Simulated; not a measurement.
A run of the program is set up as follows.

input.yaml

```yaml
crystal:
  lattice:
    - [2.2219760738, 1.2828584843, 7.2598916063]
    - [-2.2219760738, 1.2828584843, 7.2598916063]
    - [0.0, -2.5657169687, 7.2598916063]
  atoms:
    - { symbol: Pb, position: [0.258288, 0.258288, 0.258288] }
    - { symbol: Pb, position: [0.741712, 0.741712, 0.741712] }
    - { symbol: Te, position: [0.5, 0.5, 0.5] }
    - { symbol: S, position: [0.0, 0.0, 0.0] }
kpoints:
  mp_grid: { grid: [7, 7, 7] }
scf:
  occupations: { method: fermi_dirac, width: 0.05 }
hamiltonian:
  xc: pbesol
  pseudopotentials: { kind: all_electron, lapw: { basis_error: 0.002 } }
output:
  forces: true
  stress: true
relax:
  f_tol: 0.02
  max_steps: 60
  cell: {}
```

Potentials or basis: all-electron LAPW, scalar-relativistic.

Command:

```sh
$ dft run input.yaml --threads 2 --pin off --max-ram 8192MiB --backend cpu --events-out ev --progress --plain --runs-dir out
```

Problem. What does it give for the space group after relaxing (to 0.05 Å)?

Solution. R-3m (No. 166).

Problem. What does it give for the relaxed volume?

Solution. 29.31 Å³/atom.

Problem. Predict the relaxed cell.

Solution. a = 7.546 Å, b = 7.546 Å, c = 7.546 Å, α = 33.60°, β = 33.60°, γ = 33.60°.

Problem. What does it give for the band gap on the k mesh?

Solution. 0.53 eV.

Final structure:
```xyz
4
Lattice="2.1814 1.2594 7.1137 -2.1814 1.2594 7.1137 0.0000 -2.5188 7.1137" Properties=species:S:1:pos:R:3 pbc="T T T"
Pb    0.0000    0.0000    5.5232
Pb    0.0000    0.0000   15.8180
Te    0.0000    0.0000   10.6706
S     0.0000    0.0000    0.0000
```

Caveat: spin-orbit coupling is left out, which as a rule narrows the gap of such compounds by several tenths of an eV; an odd mesh through Γ misses points on the zone boundary, where band edges often lie.

The PBEsol cell relaxation behind this (4 atoms in its input) took 75 s of wall time on 2 threads of Arm Neoverse V2, with a peak memory of 0.61 GiB. The host was shared with other jobs. The program was a development build.
